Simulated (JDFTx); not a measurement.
# RuW (P-6m2) in JDFTx: reference runs

Reference runs on RuW: the cell as given and a disturbed copy.

Program: JDFTx 1.7.0 (patched build). These are calculated values, not measurements. Logs are shortened: lines on timing, memory, paths and dates and some standing lists are left out, and cuts for length are marked. The log counts tension as positive stress, the text compression.

## 1. The structure

The structure is hexagonal, space group P-6m2 (No. 187). Conventional cell: a = 2.767 Å, b = 2.767 Å, c = 4.462 Å, α = 90.00°, β = 90.00°, γ = 120.00°. W (site symmetry -6m2) is surrounded by 6 Ru at 2.74 Å and 6 W at 2.77 Å. Ru (site symmetry -6m2) has 6 W at 2.74 Å and 6 Ru at 2.77 Å as nearest neighbours.

The cell comes from a database or a generator and needn't be the stable form of this composition.

## 2. Single point, PBEsol

RuW.in

```
lattice \
    5.2285104717    -2.6142552359     0.0000000000 \
    0.0000000000     4.5280228924     0.0000000000 \
    0.0000000000     0.0000000000     8.4324113890
coords-type Lattice
ion W      0.6666666667     0.3333333333     0.0000000000 1
ion Ru     0.0000000000     0.0000000000     0.5000000000 1

ion-species pseudo/W.upf
ion-species pseudo/Ru.upf
elec-cutoff 42 336
elec-ex-corr gga-PBEsol
kpoint-folding 11 11 6
elec-smearing Fermi 0.0018374661
elec-n-bands 22
electronic-SCF nIterations 100 energyDiffThreshold 1e-09
electronic-minimize nIterations 30 energyDiffThreshold 1e-7
converge-empty-states yes
forces-output-coords Cartesian

dump-name run.$VAR
dump End Ecomponents EigStats BandEigs Kpoints Forces Stress
```

Potentials or basis: PseudoDojo-SR-PBEsol-0.4.1-standard with smoothed tails.

On the command line:

```
> jdftx -c 1 -i RuW.in -o RuW.out
```

Log:

```text
*************** JDFTx 1.7.0 (patched build) ***************

Input parsed successfully to the following command list (including defaults):
[... the input with its defaults ...]

---------- Setting up symmetries ----------

Found 24 point-group symmetries of the bravais lattice
Found 12 space-group symmetries with basis
Applied RMS atom displacement 1.50934e-10 bohrs to make symmetries exact.

---------- Initializing the Grid ----------
R =
[      5.22851     -2.61426            0  ]
[            0      4.52802            0  ]
[            0            0      8.43241  ]
unit cell volume = 199.636
G =
[    1.20172   0.693811         -0  ]
[          0    1.38762          0  ]
[          0         -0   0.745123  ]
Minimum fftbox size, Smin = [  44  44  72  ]
Chosen fftbox size, S = [  48  48  72  ]

---------- Initializing tighter grid for wavefunction operations ----------
R =
[      5.22851     -2.61426            0  ]
[            0      4.52802            0  ]
[            0            0      8.43241  ]
unit cell volume = 199.636
G =
[    1.20172   0.693811         -0  ]
[          0    1.38762          0  ]
[          0         -0   0.745123  ]
Minimum fftbox size, Smin = [  32  32  52  ]
Chosen fftbox size, S = [  32  32  54  ]

---------- Exchange Correlation functional ----------
Initalized PBEsol GGA exchange.
Initalized PBEsol GGA correlation.

---------- Setting up pseudopotentials ----------
Width of ionic core gaussian charges (only for fluid interactions / plotting) set to 0

Reading pseudopotential file 'pseudo/W.upf':
  'W' pseudopotential, 'PBESOL' functional
  Generated using ONCVPSP code by D. R. Hamann
  14 valence electrons, 4 orbitals, 8 projectors, 1001 radial grid points, with lMax = 3
    5S    l: 0   occupation:  2.0   eigenvalue: -2.907164
    5P    l: 1   occupation:  6.0   eigenvalue: -1.588366
    5D    l: 2   occupation:  4.0   eigenvalue: -0.165815
    6S    l: 0   occupation:  2.0   eigenvalue: -0.211168
  Core radius for overlap checks: 2.00 bohrs.

Reading pseudopotential file 'pseudo/Ru.upf':
  'Ru' pseudopotential, 'PBESOL' functional
  Generated using ONCVPSP code by D. R. Hamann
  16 valence electrons, 4 orbitals, 6 projectors, 1001 radial grid points, with lMax = 2
    4S    l: 0   occupation:  2.0   eigenvalue: -2.804534
    4P    l: 1   occupation:  6.0   eigenvalue: -1.704433
    4D    l: 2   occupation:  7.0   eigenvalue: -0.191717
    5S    l: 0   occupation:  1.0   eigenvalue: -0.156874
  Core radius for overlap checks: 1.34 bohrs.

Initialized 2 species with 2 total atoms.

Folded 1 k-points by 11x11x6 to 726 k-points.

---------- Setting up k-points, bands, fillings ----------
Adding inversion symmetry to k-mesh for non-inversion-symmetric unit cell.
Reduced to 64 k-points under symmetry.
Computing the number of bands and number of electrons
Calculating initial fillings.
nElectrons:  30.000000   nBands: 22   nStates: 64

----- Setting up reduced wavefunction bases (one per k-point) -----
average nbasis = 2595.368 , ideal nbasis = 2595.412

---------- Setting up ewald sum ----------
Optimum gaussian width for ewald sums = 2.077230 bohr.
Real space sum over 1521 unit cells with max indices [  6  6  4  ]
Reciprocal space sum over 2057 terms with max indices [  5  5  8  ]

---------- Allocating electronic variables ----------
Initializing wave functions:  linear combination of atomic orbitals
Note: number of bands (22) exceeds available atomic orbitals (20)
W pseudo-atom occupations:   s ( 2 2 )  p ( 6 )  d ( 4 )
Ru pseudo-atom occupations:   s ( 2 0 )  p ( 6 )  d ( 8 )
	FillingsUpdate:  mu: +1.157444929  nElectrons: 30.000000
LCAOMinimize: Iter:   0  F: -160.0070846843975403  |grad|_K:  3.720e-02  alpha:  1.000e+00
LCAOMinimize: 	Step increased F by 1.304224e+00, reducing alpha to 4.544071e-02.
	FillingsUpdate:  mu: +1.076388513  nElectrons: 30.000000
LCAOMinimize: Iter:   1  F: -162.4862601418795407  |grad|_K:  3.383e-02  alpha:  4.544e-02  linmin: -1.699e-01  cgtest:  7.020e-01
[... 13 lines of inner loops ...]
LCAOMinimize: Iter:   7  F: -164.2849484422318653  |grad|_K:  1.334e-06  alpha:  2.059e-01  linmin:  1.733e-04  cgtest: -8.952e-04
	FillingsUpdate:  mu: +0.851246553  nElectrons: 30.000000
LCAOMinimize: Iter:   8  F: -164.2849484555417519  |grad|_K:  1.254e-07  alpha:  4.835e-01  linmin: -2.167e-04  cgtest:  2.190e-02
LCAOMinimize: Converged (|Delta F|<1.000000e-06 for 2 iters).

-------- Electronic minimization -----------
Will mix electronic density at each iteration.
	FillingsUpdate:  mu: +0.851246553  nElectrons: 30.000000
	FillingsUpdate:  mu: +0.835602075  nElectrons: 30.000000
SCF: Cycle:  0   F: -164.351393949808880   dF: -6.645e-02   |Residual|: 1.170e-01   |deigs|: 8.353e-02
	FillingsUpdate:  mu: +0.823144708  nElectrons: 30.000000
SCF: Cycle:  1   F: -164.340102654847783   dF: +1.129e-02   |Residual|: 7.816e-02   |deigs|: 2.264e-02
	FillingsUpdate:  mu: +0.823093185  nElectrons: 30.000000
SCF: Cycle:  2   F: -164.357989211083691   dF: -1.789e-02   |Residual|: 5.173e-02   |deigs|: 1.392e-02
	FillingsUpdate:  mu: +0.818366111  nElectrons: 30.000000
SCF: Cycle:  3   F: -164.367776272370975   dF: -9.787e-03   |Residual|: 1.171e-02   |deigs|: 7.333e-03
	FillingsUpdate:  mu: +0.819219481  nElectrons: 30.000000
SCF: Cycle:  4   F: -164.367915991056265   dF: -1.397e-04   |Residual|: 6.201e-03   |deigs|: 1.726e-03
	FillingsUpdate:  mu: +0.818859775  nElectrons: 30.000000
SCF: Cycle:  5   F: -164.368077756287931   dF: -1.618e-04   |Residual|: 9.062e-04   |deigs|: 6.283e-04
	FillingsUpdate:  mu: +0.818758006  nElectrons: 30.000000
SCF: Cycle:  6   F: -164.368079030308991   dF: -1.274e-06   |Residual|: 5.645e-04   |deigs|: 1.615e-04
	FillingsUpdate:  mu: +0.818813857  nElectrons: 30.000000
SCF: Cycle:  7   F: -164.368079897685789   dF: -8.674e-07   |Residual|: 5.870e-05   |deigs|: 8.825e-05
	FillingsUpdate:  mu: +0.818810297  nElectrons: 30.000000
SCF: Cycle:  8   F: -164.368079916488483   dF: -1.880e-08   |Residual|: 1.268e-05   |deigs|: 1.010e-05
	FillingsUpdate:  mu: +0.818810330  nElectrons: 30.000000
SCF: Cycle:  9   F: -164.368079919409922   dF: -2.921e-09   |Residual|: 4.532e-06   |deigs|: 6.231e-06
	FillingsUpdate:  mu: +0.818810845  nElectrons: 30.000000
SCF: Cycle: 10   F: -164.368079920163211   dF: -7.533e-10   |Residual|: 1.419e-06   |deigs|: 5.554e-06
	FillingsUpdate:  mu: +0.818810958  nElectrons: 30.000000
SCF: Cycle: 11   F: -164.368079920400760   dF: -2.375e-10   |Residual|: 5.624e-07   |deigs|: 5.245e-06
SCF: Converged (|Delta E|<1.000000e-09 for 2 iters).

Setting wave functions to eigenvectors of Hamiltonian
Converging empty states (this may take a while): |deigs|: 3.554e-05

# Stress tensor in Cartesian coordinates [Eh/a0^3]:
[  0.000130054            0            0  ]
[            0  0.000130054            0  ]
[            0            0  0.000275013  ]

# Ionic positions in lattice coordinates:
ion W   0.666666666683333   0.333333333316667   0.000000000000000 1
ion Ru   0.000000000016667  -0.000000000016667   0.500000000000000 1

# Forces in Cartesian coordinates:
force W  -0.000000000000000  -0.000000000000000   0.000000000000000 1
force Ru   0.000000000000000  -0.000000000000000   0.000000000000000 1

# Energy components:
   Eewald =     -140.3276845329142475
       EH =       23.2562555288456139
     Eloc =      -99.5045622534334626
      Enl =       20.2904391160752269
      Exc =      -33.4443831239611598
 Exc_core =       12.4809334321807270
       KE =       52.8814510413597603
-------------------------------------
     Etot =     -164.3675507918475489
       TS =        0.0005291285532022
-------------------------------------
        F =     -164.3680799204007599

IonicMinimize: Iter:   0  F: -164.368079920400760  |grad|_K:  0.000e+00
IonicMinimize: Converged (|grad|_K<1.000000e-04).

#--- Lowdin population analysis ---
# oxidation-state W +0.197
# oxidation-state Ru -0.009

Dumping 'run.eigStats' ...
	eMin: -1.885140 at state 0 ( [ +0.000000 +0.000000 +0.000000 ] spin 0 )
	HOMO: +0.818099 at state 8 ( [ +0.000000 +0.181818 +0.000000 ] spin 0 )
	mu  : +0.818811
	LUMO: +0.818902 at state 8 ( [ +0.000000 +0.181818 +0.000000 ] spin 0 )
	eMax: +1.405532 at state 8 ( [ +0.000000 +0.181818 +0.000000 ] spin 0 )
	HOMO-LUMO gap: +0.000803
	Optical gap  : +0.000803 at state 8 ( [ +0.000000 +0.181818 +0.000000 ] spin 0 )
Done!
```

Run time: 55 s. Hardware: 1 thread of AMD EPYC 9R45 (Zen 5), shared host; peak memory 0.23 GiB.

Results:

```yaml
Free_energy: -4472.6833 eV
Pressure: -5.2 GPa
Band_gap_on_the_k_mesh: none (metal or under the smearing width)
```

Stress tensor (GPa, compression positive):
```
-3.83  0.00  0.00
 0.00 -3.83  0.00
 0.00  0.00 -8.09
```

(Part 1 of 2 ends here.)
